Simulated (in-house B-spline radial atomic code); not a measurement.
# Ra¹⁷⁺: ionisation energy by several methods

Wanted: one ionisation energy, Ra¹⁷⁺ to configuration [Xe] 4f14 5d2, up the ladder of functionals.

Program: in-house B-spline radial atomic code version 1. Level of theory: non-relativistic, several functionals, spin-polarised, exact exchange averaged over the configuration; spherical all-electron atom at the radial basis limit. These are calculated values, not measurements, unless marked.

## Step 1: The atom as given

- element: radium (Z = 88)
- charge: +17
- electrons: 71
- configuration: [Xe] 4f14 5d3
- nucleus: point

The outer shells:

[Xe] 4f14 5d3
```
[Xe] core
4f [↑↓][↑↓][↑↓][↑↓][↑↓][↑↓][↑↓]
5d [↑ ][↑ ][↑ ][  ][  ]
```

Where spins are not typed, each open shell is filled with up spins first.

## Step 2: ωB97X

Input settings:

```ini
Z = 88
electrons = 71.0
configuration = [Xe] 4f14 5d3
hamiltonian = nr
method = wb97x
spin_polarised = True
exact_exchange = averaged over the configuration
```

On the command line:

```sh
python run_scf.py task.json out
```

The settings of every run stand in task.json; they run in order.

The program writes no log. Results of the run, from its result record (rounded, main fields):

```text
{
  "status": "converged",
  "scf [iteration, energy, orbital gradient]": [
    [1, -22901.9431568, 2.83],
    [2, -22968.1945725, 2.28],
    [3, -23002.1304345, 0.483],
    [4, -23004.0525029, 0.114],
    [5, -23004.123473, 0.0584],
    [6, -23004.1516125, 0.00563],
    [7, -23004.1517825, 0.000297],
    [8, -23004.1517829, 1.34e-05],
    [9, -23004.1517829, 9.28e-07],
    [10, -23004.1517829, 3.14e-08]
  ],
  "energy [hartree]": {"total": -23004.1517829, "kinetic": 23000.035896, "nuclear": -53733.2711319, "coulomb": 8122.7950682, "exact_exchange": -71.1709357956, "xc": -322.540679399},
  "orbitals [hartree, bohr; first row names the columns]": [
    ["name", "occ", "eps", "<r>", "<r^2>", "<1/r>", "r_max", "density_at_nucleus", "spin_orbit_zeta"],
    ["1s up", 1.0, -3381.3889, 0.017189, 0.00039471, 87.447, 0.011412, 214270.0, "-"],
    ["1s down", 1.0, -3381.3884, 0.017189, 0.00039471, 87.447, 0.011412, 214270.0, "-"],
    ["2s up", 1.0, -591.66335, 0.072061, 0.0060823, 20.695, 0.061816, 23967.0, "-"],
    ["2s down", 1.0, -591.63137, 0.07206, 0.0060822, 20.696, 0.061815, 23967.0, "-"],
    ["2p up", 3.0, -571.74827, 0.060813, 0.0044733, 20.733, 0.047881, "-", 55.936],
    ["2p down", 3.0, -571.72181, 0.060811, 0.0044732, 20.733, 0.04788, "-", 55.939],
    ["3s up", 1.0, -155.91455, 0.18003, 0.036905, 8.1157, 0.16754, 5497.8, "-"],
    ["3s down", 1.0, -155.89908, 0.18002, 0.0369, 8.1164, 0.16754, 5498.8, "-"],
    ["3p up", 3.0, -146.28846, 0.17097, 0.033762, 8.0756, 0.15716, "-", 12.503],
    ["3p down", 3.0, -146.27348, 0.17095, 0.033756, 8.076, 0.15716, "-", 12.504],
    ["3d up", 5.0, -128.38594, 0.14845, 0.025668, 8.0195, 0.12276, "-", 2.0643],
    ["3d down", 5.0, -128.36208, 0.14845, 0.025669, 8.0192, 0.12277, "-", 2.064],
    ["4s up", 1.0, -47.145113, 0.38656, 0.168, 3.6483, 0.36735, 1448.1, "-"],
    ["4s down", 1.0, -47.126552, 0.38651, 0.16793, 3.6477, 0.36743, 1447.1, "-"],
    ["4p up", 3.0, -42.773478, 0.38688, 0.16945, 3.5694, 0.36457, "-", 3.1616],
    ["4p down", 3.0, -42.752024, 0.3868, 0.16935, 3.5689, 0.36465, "-", 3.1593],
    ["4d up", 5.0, -34.668141, 0.38506, 0.17025, 3.4124, 0.35292, "-", 0.47162],
    ["4d down", 5.0, -34.636944, 0.38495, 0.17009, 3.4122, 0.35306, "-", 0.47134],
    ["5s up", 1.0, -18.637213, 0.7816, 0.67839, 1.7289, 0.75483, 384.45, "-"],
    ["5s down", 1.0, -18.449337, 0.78079, 0.67746, 1.7331, 0.75304, 387.17, "-"],
    ["5p up", 3.0, -16.894912, 0.80828, 0.72748, 1.6576, 0.77682, "-", 0.80357],
    ["5p down", 3.0, -16.690002, 0.80797, 0.72748, 1.6603, 0.77525, "-", 0.8078],
    ["4f up", 7.0, -23.511788, 0.37586, 0.1652, 3.1595, 0.30277, "-", 0.09284],
    ["4f down", 7.0, -23.482921, 0.37536, 0.16463, 3.1619, 0.3028, "-", 0.092967],
    ["5d up", 3.0, -13.831469, 0.86924, 0.8463, 1.5143, 0.82698, "-", 0.10862]
  ],
  "sum_r [bohr^k]": {"-1": 610.6054, "1": 24.63533, "2": 14.19533},
  "density_at_nucleus [bohr^-3]": 491145.5,
  "spin_density_at_nucleus [bohr^-3]": -3.63938,
  "mass_velocity [hartree]": -5142.068,
  "darwin [hartree]": 3615.292,
  "radius_at_0.001 [bohr]": 1.912,
  "radius_enclosing_fraction [bohr]": {"0.5": 0.284, "0.9": 0.7639, "0.99": 1.23},
  "slater [hartree]": {
    "F0(5p up,5p up)": 1.109,
    "F2(5p up,5p up)": 0.60503,
    "F0(5p up,5p down)": 1.1092,
    "F2(5p up,5p down)": 0.60458,
    "F0(5p up,5d up)": 1.0674,
    "F2(5p up,5d up)": 0.57473,
    "G1(5p up,5d up)": 0.7277,
    "G3(5p up,5d up)": 0.46546,
    "F0(5p down,5p down)": 1.1094,
    "F2(5p down,5p down)": 0.60413,
    "F0(5p down,5d up)": 1.0675,
    "F2(5p down,5d up)": 0.57421,
    "F0(5d up,5d up)": 1.0314,
    "F2(5d up,5d up)": 0.55532,
    "F4(5d up,5d up)": 0.38373
  },
  "ionisation_energy [hartree]": 14.0829396
}
```

Run time: 2.3 s. Hardware: 1 thread, shared host.

The run also solves the next ion with the same method; the record keeps the difference, ionisation_energy. radius_at_0.001 is where the density falls to 0.001 electrons per bohr³.

Radial density 4πr²n(r) and radial functions P(r) = rR(r):

```csv
r (bohr),4πr²n,5p down,5d up
0.00140,9.455,0.0033,0.0000
0.00210,18.81,0.0072,0.0001
0.00315,35.20,0.0154,0.0003
0.00472,60.05,0.0322,0.0009
0.00707,89.66,0.0650,0.0029
0.0106,111.2,0.1243,0.0087
0.0159,111.3,0.2182,0.0253
0.0238,106.0,0.3317,0.0675
0.0356,133.7,0.3921,0.1609
0.0534,162.0,0.2498,0.3242
0.0799,138.7,-0.1762,0.4911
0.120,152.1,-0.5476,0.4229
0.179,126.5,-0.1636,-0.1072
0.269,102.1,0.7050,-0.7045
0.403,92.41,0.3861,-0.3453
0.604,32.76,-1.0041,0.8372
0.904,18.07,-1.2410,1.2499
1.36,2.039,-0.3983,0.5343
2.03,0.01909,-0.0317,0.0642
3.04,5.841e-06,-0.0004,0.0013
```

On the record's full grid the radial density has clear maxima near r = 0.013, 0.053, 0.15, 0.33 bohr.

## Step 3: r2SCAN0

Settings: those of step 2 with these lines changed.

```diff
@@ -4,3 +4,3 @@
 hamiltonian = nr
-method = wb97x
+method = r2scan0
 spin_polarised = True
```

From the record:

```text
{
  "status": "converged",
  "scf [iteration, energy, orbital gradient]": [
    [1, -23003.6067171, 0.206],
    [2, -23003.6209804, 0.00375],
    [3, -23003.6209885, 0.00182],
    [4, -23003.6209902, 0.000885],
    [5, -23003.6209907, 4.09e-05],
    [6, -23003.6209907, 3.57e-06],
    [7, -23003.6209907, 5.48e-07]
  ],
  "energy [hartree]": {"total": -23003.6209907, "kinetic": 22999.3684758, "nuclear": -53731.3440167, "coulomb": 8121.66531129, "exact_exchange": -97.1805039217, "xc": -296.130257177},
  "orbitals [hartree, bohr; first row names the columns]": [
    ["name", "occ", "eps", "<r>"],
    ["1s up", 1.0, -3385.9991, 0.017191],
    ["1s down", 1.0, -3385.9988, 0.017191],
    ["2s up", 1.0, -593.73252, 0.072056],
    ["2s down", 1.0, -593.68636, 0.072056],
    ["2p up", 3.0, -573.52701, 0.060825],
    ["2p down", 3.0, -573.48969, 0.060823],
    ["3s up", 1.0, -156.84785, 0.17992],
    ["3s down", 1.0, -156.83352, 0.17989],
    ["3p up", 3.0, -147.09113, 0.17092],
    ["3p down", 3.0, -147.07623, 0.1709],
    ["3d up", 5.0, -128.96858, 0.14851],
    ["3d down", 5.0, -128.93803, 0.14851],
    ["4s up", 1.0, -47.620123, 0.3859],
    ["4s down", 1.0, -47.594808, 0.38587],
    ["4p up", 3.0, -43.159081, 0.38641],
    ["4p down", 3.0, -43.128329, 0.38635],
    ["4d up", 5.0, -34.900606, 0.38497],
    ["4d down", 5.0, -34.854008, 0.38489],
    ["5s up", 1.0, -18.690048, 0.78246],
    ["5s down", 1.0, -18.466774, 0.78138],
    ["5p up", 3.0, -16.898625, 0.80949],
    ["5p down", 3.0, -16.653862, 0.80857],
    ["4f up", 7.0, -23.567248, 0.376],
    ["4f down", 7.0, -23.526598, 0.37544],
    ["5d up", 3.0, -13.763467, 0.87151]
  ],
  "sum_r [bohr^k]": {"-1": 610.5835, "1": 24.64579, "2": 14.21719},
  "ionisation_energy [hartree]": 14.1015948
}
```

Run time: 0.78 s. Hardware: 1 thread, shared host.

Meta-GGA runs start from a PBE run whose iterations are not counted.

## Step 4: BHandHLYP

Settings: those of step 3 with these lines changed.

```diff
@@ -4,3 +4,3 @@
 hamiltonian = nr
-method = r2scan0
+method = bhandhlyp
 spin_polarised = True
```

From the record:

```text
{
  "status": "converged",
  "scf [iteration, energy, orbital gradient]": [
    [1, -22901.2557461, 2.84],
    [2, -22970.7979525, 2.16],
    [3, -23001.6768062, 0.487],
    [4, -23003.6124203, 0.116],
    [5, -23003.6908368, 0.0605],
    [6, -23003.7216643, 0.00416],
    [7, -23003.7217468, 0.000381],
    [8, -23003.7217476, 2.36e-05],
    [9, -23003.7217476, 7.58e-07]
  ],
  "energy [hartree]": {"total": -23003.7217476, "kinetic": 23000.0536676, "nuclear": -53732.4341781, "coulomb": 8121.87390641, "exact_exchange": -194.361018654, "xc": -198.854124792},
  "orbitals [hartree, bohr; first row names the columns]": [
    ["name", "occ", "eps", "<r>"],
    ["1s up", 1.0, -3389.5521, 0.017189],
    ["1s down", 1.0, -3389.5511, 0.017189],
    ["2s up", 1.0, -595.06622, 0.07205],
    ["2s down", 1.0, -595.02513, 0.072049],
    ["2p up", 3.0, -574.82759, 0.060821],
    ["2p down", 3.0, -574.78957, 0.06082],
    ["3s up", 1.0, -157.54054, 0.17993],
    ["3s down", 1.0, -157.52043, 0.17991],
    ["3p up", 3.0, -147.74721, 0.17093],
    ["3p down", 3.0, -147.72794, 0.17091],
    ["3d up", 5.0, -129.58914, 0.14849],
    ["3d down", 5.0, -129.55638, 0.1485],
    ["4s up", 1.0, -47.954922, 0.38599],
    ["4s down", 1.0, -47.922218, 0.3859],
    ["4p up", 3.0, -43.485267, 0.3864],
    ["4p down", 3.0, -43.447851, 0.3863],
    ["4d up", 5.0, -35.207782, 0.38487],
    ["4d down", 5.0, -35.151709, 0.38481],
    ["5s up", 1.0, -18.838993, 0.78239],
    ["5s down", 1.0, -18.600689, 0.78155],
    ["5p up", 3.0, -17.016057, 0.80976],
    ["5p down", 3.0, -16.740704, 0.80966],
    ["4f up", 7.0, -23.808815, 0.37574],
    ["4f down", 7.0, -23.770342, 0.37518],
    ["5d up", 3.0, -13.866572, 0.87309]
  ],
  "sum_r [bohr^k]": {"-1": 610.5958, "1": 24.64999, "2": 14.23065},
  "ionisation_energy [hartree]": 14.0885194
}
```

It took 0.66 s on 1 thread, shared host.

## Step 5: Results

| method | rung | total energy (hartree) | ΔSCF (eV) | −ε highest (eV) | ΔSCF less tabulated (eV) |
| --- | --- | --- | --- | --- | --- |
| r2SCAN0 | global hybrid | -23003.6210 | 383.72 | 374.52 (5d up) | +1.72 |
| BHandHLYP | global hybrid | -23003.7217 | 383.37 | 377.33 (5d up) | +1.37 |
| ωB97X | range-separated hybrid | -23004.1518 | 383.22 | 376.37 (5d up) | +1.22 |

**Reading.** Tables give 382 ± 3 eV (tabulated theoretical; NIST Atomic Spectra Database) for the ionisation energy. ωB97X misses by +1.22 eV, the least, and r2SCAN0 by +1.72 eV (0.45 %), the most. The table's own uncertainty is as large as these misses, so the order means little. All methods miss on the same side by much the same amount, which points to something that they share. These runs lack relativity altogether, which can outweigh the gaps between the methods, so the nearest may be so by luck. These runs leave out relativity, which matters at this nuclear charge. Open shells are averaged (over orientations, and over spins where the run is restricted), while tables refer to the lowest levels.

Cost against accuracy (CPU time on one thread of a shared host; * marks runs that also wrote radial tables):

| method | CPU time | miss (eV) |
| --- | --- | --- |
| BHandHLYP | 0.66 s | +1.37 |
| r2SCAN0 | 0.78 s | +1.72 |
| ωB97X* | 2.3 s | +1.22 |
